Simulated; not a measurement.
# SrGaSnH: an energy map of one atom

This session takes SrGaSnH and sets out to map the energy of atom 3 (Sn) over a plane.

Computed with an electronic-structure code (DFT r2SCAN, scalar-relativistic, plane waves, PAW, unless a step's input says otherwise).

### Step 1. The starting structure

Symmetry: P3m1, No. 156, trigonal system. Conventional cell: a = 4.483 Å, b = 4.483 Å, c = 5.191 Å, α = 90.00°, β = 90.00°, γ = 120.00°. Around Sr (site symmetry 3m) lie 3 H at 2.61 Å. Around Sn (site symmetry 3m) lie 3 Ga at 2.70 Å. H (site symmetry 3m) has 1 Ga at 1.74 Å and 3 Sr at 2.61 Å in its first shell of neighbours.

Coordinates:

```xyz
4
Lattice="4.4829 0.0000 0.0000 -2.2415 3.8823 0.0000 0.0000 0.0000 5.1912" Properties=species:S:1:pos:R:3 pbc="T T T"
Sr    0.0000    0.0000    0.0000
Ga    2.2415    1.2941    3.1178
Sn    0.0000    2.5882    2.3469
H     2.2415    1.2941    4.8621
```

No relaxation comes first: the listed cell is the starting point.

### Step 2. The reference cell

Reference values: F = -13402.1794 eV; pressure -1.18 GPa; largest force 0.171 eV/Å; gap on the mesh 0.76 eV. It was computed beforehand with the settings of the runs below.

### Step 3. Setting up an energy map of one atom

Atom 3 (Sn) is moved by p along (0.707, 0.707, 0.000) and q along (0.000, 0.000, 1.000) (Å), all else fixed; its images in the other cells move with it. Points alike by symmetry are run once.

### Step 4. Point p = -0.600, q = -0.600

File input.yaml:

```yaml
crystal:
  lattice:
    - [4.4829020427, 0.0, 0.0]
    - [-2.2414510213, 3.8823070516, 0.0]
    - [0.0, 0.0, 5.1912]
  atoms:
    - { symbol: Sr, position: [0.0, 0.0, 0.0] }
    - { symbol: Ga, position: [0.6666666667, 0.3333333333, 0.6006] }
    - { symbol: Sn, position: [0.1840521229, 0.557385236, 0.3365197873] }
    - { symbol: H, position: [0.6666666667, 0.3333333333, 0.9366] }
basis:
  ecutwfc: 500
kpoints:
  mp_grid: { grid: [6, 6, 6] }
hamiltonian:
  xc: r2scan
scf:
  occupations: { method: gaussian, width: 0.05 }
output:
  forces: true
  stress: true
  eigenvalues: true
```

Started as:

```console
dft run input.yaml --threads 1 --pin off --max-ram 2560MiB --backend cpu --events-out ev --progress --plain --runs-dir out
```

The log of the run, shortened:

```text
Warning: RAYON_NUM_THREADS=1 ignored (pool sized by the plan → 1); use --threads N
[...]
Pseudopotentials: kind: paw
Pseudopotential: Sr, paw, valence charge 10, recommended cutoff 500 eV (meta_gga), Sr.paw
Pseudopotential: Ga, paw, valence charge 13, recommended cutoff 500 eV (meta_gga), Ga.paw
Pseudopotential: Sn, paw, valence charge 14, recommended cutoff 500 eV (meta_gga), Sn.paw
Pseudopotential: H, paw, valence charge 1, recommended cutoff 500 eV (meta_gga), H.paw
Functional definition: r2SCAN
[...]
Crystal: 4 atoms, lattice volume = 90.348 Å³
Basis set: ecut = 500 eV, 2305 PW (Γ), exchange–correlation on 144×144×160 points (64 copies of the dense FFT grid, shifted against one another)
Bands: 23, of which v1, the nominal top of the filled ones, is band 19 counted from 1 (18 counted from 0)
Symmetry: 1 space group operations
Space group: P1 (ITA 1), of the structure as read, at distance tolerance 4.5e-5 Å
k-points: 112 of 216 (time reversal used)
[...]
SCF iter   1: F=—  HF=-13400.126347 eV  |F-HF|=—  |Δ(HF+E_count)|=         —  Δρ=6.76e-3  dr2=4.20e-2  dr2_τ=1.27e-2  ethr=1.77e-3  ⟨swp⟩=7.6  Hψ=15216  notcnv=0
[...]
SCF iter   9: F=-13400.191082 eV  HF=-13400.191082 eV  |F-HF|=2.62e-10  |Δ(HF+E_count)|=   5.02e-8  Δρ=2.75e-6  dr2=9.93e-9  dr2_τ=4.25e-10  ethr=2.63e-10  ⟨swp⟩=7.0  Hψ=12448  notcnv=0
[...]
SCF converged after 9 iterations
Free energy (F): -13400.191082 eV
[...]
E sigma→0 (E₀):  -13400.190582 eV
Entropy (-TS):   -0.001000 eV (-0.250 meV/atom)
Fermi energy:    8.478757 eV
[...]
--- Forces (eV/Å), atoms counted from 1 ---
  atom   1  Sr    -0.25037065    -1.26760891    -1.84427498
  atom   2  Ga    -2.01825317    -1.02933751    -0.31045943
  atom   3  Sn     2.36698009     2.42997895     2.61995610
  atom   4  H     -0.09837561    -0.13305361    -0.46519815
[...]
--- Stress (GPa, compression-positive) ---
        3.075103      -1.547670      -3.589371
       -1.547670       7.514411       1.629882
       -3.589369       1.629884       1.394554
  P = ⅓ Tr σ = 3.9947 GPa (39.947 kbar)
--- Band table (eV; the first three rows and the last of 112) ---
  k-point 0: bands = ["-28.7994", "-13.6504", "-13.5752", "-13.5535", "-13.5326", "-13.4981", "-10.3109", "-10.2033", "-10.1703", "-7.3344", "-7.3070", "-7.2608", "-7.2546", "-7.2431", "-1.6746", "2.8959", "4.9955", "7.4443", "8.5785", "9.8431", "10.1408", "11.7510", "12.1710"]
[...]
```

Run time: 71 s. Hardware: 1 thread of Arm Neoverse V1, shared host; peak memory 0.65 GiB.

### Step 5. p = -0.600, q = 0.000

input.yaml: that of step 4 with these lines changed.

```diff
@@ -8,3 +8,3 @@
     - { symbol: Ga, position: [0.6666666667, 0.3333333333, 0.6006] }
-    - { symbol: Sn, position: [0.1840521229, 0.557385236, 0.3365197873] }
+    - { symbol: Sn, position: [0.1840521229, 0.557385236, 0.4521] }
     - { symbol: H, position: [0.6666666667, 0.3333333333, 0.9366] }
```

Started as:

```console
dft run input.yaml --threads 1 --pin off --max-ram 2560MiB --backend cpu --events-out ev --progress --plain --runs-dir out
```

The log of the run, shortened:

```text
[...]
SCF converged after 7 iterations
Free energy (F): -13400.358006 eV
[...]
E sigma→0 (E₀):  -13400.357588 eV
Entropy (-TS):   -0.000836 eV (-0.209 meV/atom)
Fermi energy:    8.499277 eV
[...]
--- Forces (eV/Å), atoms counted from 1 ---
  atom   1  Sr    -0.09705650    -0.37846538    -0.13352298
  atom   2  Ga    -6.16099880    -3.21621272     2.15647806
  atom   3  Sn     6.57890769     3.85133100    -1.87943000
  atom   4  H     -0.32088849    -0.25667442    -0.14346088
[...]
--- Stress (GPa, compression-positive) ---
       13.422803       7.708556      -8.954777
        7.708557       2.252022      -3.836243
       -8.954774      -3.836241       3.489280
  P = ⅓ Tr σ = 6.3880 GPa (63.880 kbar)
--- Band table (eV; the first three rows and the last of 112) ---
  k-point 0: bands = ["-28.8650", "-13.8166", "-13.5919", "-13.5392", "-13.4445", "-13.4209", "-10.3177", "-10.2234", "-10.2055", "-7.6300", "-7.5571", "-7.5320", "-7.4479", "-7.4346", "-2.1496", "3.1168", "6.2003", "7.0897", "8.9220", "8.9509", "9.6968", "11.9282", "12.2213"]
[...]
```

Run time: 66 s. Hardware: 1 thread of Arm Neoverse V1, shared host; peak memory 0.65 GiB.

### Step 6. At p = -0.600, q = 0.600

input.yaml: that of step 5 with these lines changed.

```diff
@@ -8,3 +8,3 @@
     - { symbol: Ga, position: [0.6666666667, 0.3333333333, 0.6006] }
-    - { symbol: Sn, position: [0.1840521229, 0.557385236, 0.4521] }
+    - { symbol: Sn, position: [0.1840521229, 0.557385236, 0.5676802127] }
     - { symbol: H, position: [0.6666666667, 0.3333333333, 0.9366] }
```

Started as:

```console
dft run input.yaml --threads 1 --pin off --max-ram 2560MiB --backend cpu --events-out ev --progress --plain --runs-dir out
```

The log of the run, shortened:

```text
[...]
SCF converged after 9 iterations
Free energy (F): -13398.750515 eV
[...]
E sigma→0 (E₀):  -13398.749986 eV
Entropy (-TS):   -0.001057 eV (-0.264 meV/atom)
Fermi energy:    8.354511 eV
[...]
--- Forces (eV/Å), atoms counted from 1 ---
  atom   1  Sr    -0.16124597    -0.43886407     1.31552142
  atom   2  Ga   -10.43040341    -5.36472114     0.82137949
  atom   3  Sn    11.19775992     6.19597734    -2.53727886
  atom   4  H     -0.60611185    -0.39239530     0.40050816
[...]
--- Stress (GPa, compression-positive) ---
       29.335014      15.040810      -5.341468
       15.040811       5.431110      -3.808909
       -5.341468      -3.808909       2.363068
  P = ⅓ Tr σ = 12.3764 GPa (123.764 kbar)
--- Band table (eV; the first three rows and the last of 112) ---
  k-point 0: bands = ["-28.8080", "-14.3446", "-13.9535", "-13.8809", "-13.6465", "-13.6339", "-10.2908", "-10.1597", "-10.1527", "-8.0694", "-7.9920", "-7.9164", "-7.8343", "-7.7817", "-2.5538", "3.4261", "6.3977", "7.1937", "8.0983", "8.7733", "9.2344", "11.9796", "12.1154"]
[...]
```

Run time: 72 s. Hardware: 1 thread of Arm Neoverse V1, shared host; peak memory 0.65 GiB.

### Step 7. At p = 0.000, q = -0.600

input.yaml: that of step 6 with these lines changed.

```diff
@@ -8,3 +8,3 @@
     - { symbol: Ga, position: [0.6666666667, 0.3333333333, 0.6006] }
-    - { symbol: Sn, position: [0.1840521229, 0.557385236, 0.5676802127] }
+    - { symbol: Sn, position: [0.3333333333, 0.6666666667, 0.3365197873] }
     - { symbol: H, position: [0.6666666667, 0.3333333333, 0.9366] }
```

Started as:

```console
dft run input.yaml --threads 1 --pin off --max-ram 2560MiB --backend cpu --events-out ev --progress --plain --runs-dir out
```

The log of the run, shortened:

```text
Warning: RAYON_NUM_THREADS=1 ignored (pool sized by the plan → 1); use --threads N
[...]
[... 6 set-up lines as earlier in the session ...]
[...]
Crystal: 4 atoms, lattice volume = 90.348 Å³
Basis set: ecut = 500 eV, 2305 PW (Γ), exchange–correlation on 144×144×160 points (64 copies of the dense FFT grid, shifted against one another)
Bands: 23, of which v1, the nominal top of the filled ones, is band 19 counted from 1 (18 counted from 0)
Symmetry: 6 space group operations
[...]
SCF iter   7: F=-13401.169735 eV  HF=-13401.169735 eV  |F-HF|=1.72e-8  |Δ(HF+E_count)|=   5.23e-7  Δρ=5.80e-6  dr2=3.85e-8  dr2_τ=3.44e-9  ethr=2.63e-10  ⟨swp⟩=8.0  Hψ=4206  notcnv=0
[...]
SCF converged after 7 iterations
Free energy (F): -13401.169735 eV
[...]
E sigma→0 (E₀):  -13401.169735 eV
Entropy (-TS):   -0.000000 eV (-0.000 meV/atom)
Fermi energy:    8.503035 eV
[...]
--- Forces (eV/Å), atoms counted from 1 ---
  atom   1  Sr     0.00000000    -0.00000000    -1.04959326
  atom   2  Ga     0.00000000    -0.00000000    -1.62602643
  atom   3  Sn    -0.00000000     0.00000000     3.24451778
  atom   4  H      0.00000000    -0.00000000    -0.56884397
[...]
--- Stress (GPa, compression-positive) ---
        1.608607       0.000000       0.000000
        0.000000       1.608607      -0.000000
        0.000000      -0.000000      -5.218786
  P = ⅓ Tr σ = -0.6672 GPa (-6.672 kbar)
--- Band table (eV; the first three rows and the last of 34) ---
[... band rows left out ...]
[...]
```

Wall time 21 s (1 thread of Arm Neoverse V1, shared host); peak memory 0.56 GiB.

### Step 8. At p = 0.000, q = 0.600

input.yaml: that of step 7 with these lines changed.

```diff
@@ -8,3 +8,3 @@
     - { symbol: Ga, position: [0.6666666667, 0.3333333333, 0.6006] }
-    - { symbol: Sn, position: [0.3333333333, 0.6666666667, 0.3365197873] }
+    - { symbol: Sn, position: [0.3333333333, 0.6666666667, 0.5676802127] }
     - { symbol: H, position: [0.6666666667, 0.3333333333, 0.9366] }
```

Started as:

```console
dft run input.yaml --threads 1 --pin off --max-ram 2560MiB --backend cpu --events-out ev --progress --plain --runs-dir out
```

The log of the run, shortened:

```text
Warning: RAYON_NUM_THREADS=1 ignored (pool sized by the plan → 1); use --threads N
[...]
[... 6 set-up lines as earlier in the session ...]
[...]
Crystal: 4 atoms, lattice volume = 90.348 Å³
Basis set: ecut = 500 eV, 2305 PW (Γ), exchange–correlation on 144×144×160 points (64 copies of the dense FFT grid, shifted against one another)
Bands: 23, of which v1, the nominal top of the filled ones, is band 19 counted from 1 (18 counted from 0)
[... 1 set-up line as earlier in the session ...]
[...]
SCF iter   7: F=-13401.655679 eV  HF=-13401.655679 eV  |F-HF|=6.85e-9  |Δ(HF+E_count)|=   4.88e-7  Δρ=4.91e-6  dr2=2.92e-8  dr2_τ=1.19e-9  ethr=2.63e-10  ⟨swp⟩=8.2  Hψ=4339  notcnv=0
[...]
SCF converged after 7 iterations
Free energy (F): -13401.655679 eV
[...]
E sigma→0 (E₀):  -13401.655677 eV
Entropy (-TS):   -0.000005 eV (-0.001 meV/atom)
Fermi energy:    8.116022 eV
[...]
--- Forces (eV/Å), atoms counted from 1 ---
  atom   1  Sr     0.00000000     0.00000000     1.00510172
  atom   2  Ga     0.00000000    -0.00000000     0.07898536
  atom   3  Sn     0.00000000    -0.00000000    -1.41165506
  atom   4  H     -0.00000000     0.00000000     0.32762701
[...]
--- Stress (GPa, compression-positive) ---
        1.537088      -0.000000      -0.000000
       -0.000000       1.537088       0.000000
       -0.000000       0.000000       0.442469
  P = ⅓ Tr σ = 1.1722 GPa (11.722 kbar)
--- Band table (eV; the first three rows and the last of 34) ---
[... band rows left out ...]
[...]
```

It took 21 s on 1 thread of Arm Neoverse V1, shared host; peak memory 0.56 GiB.

(Part 1 of 2 ends here.)
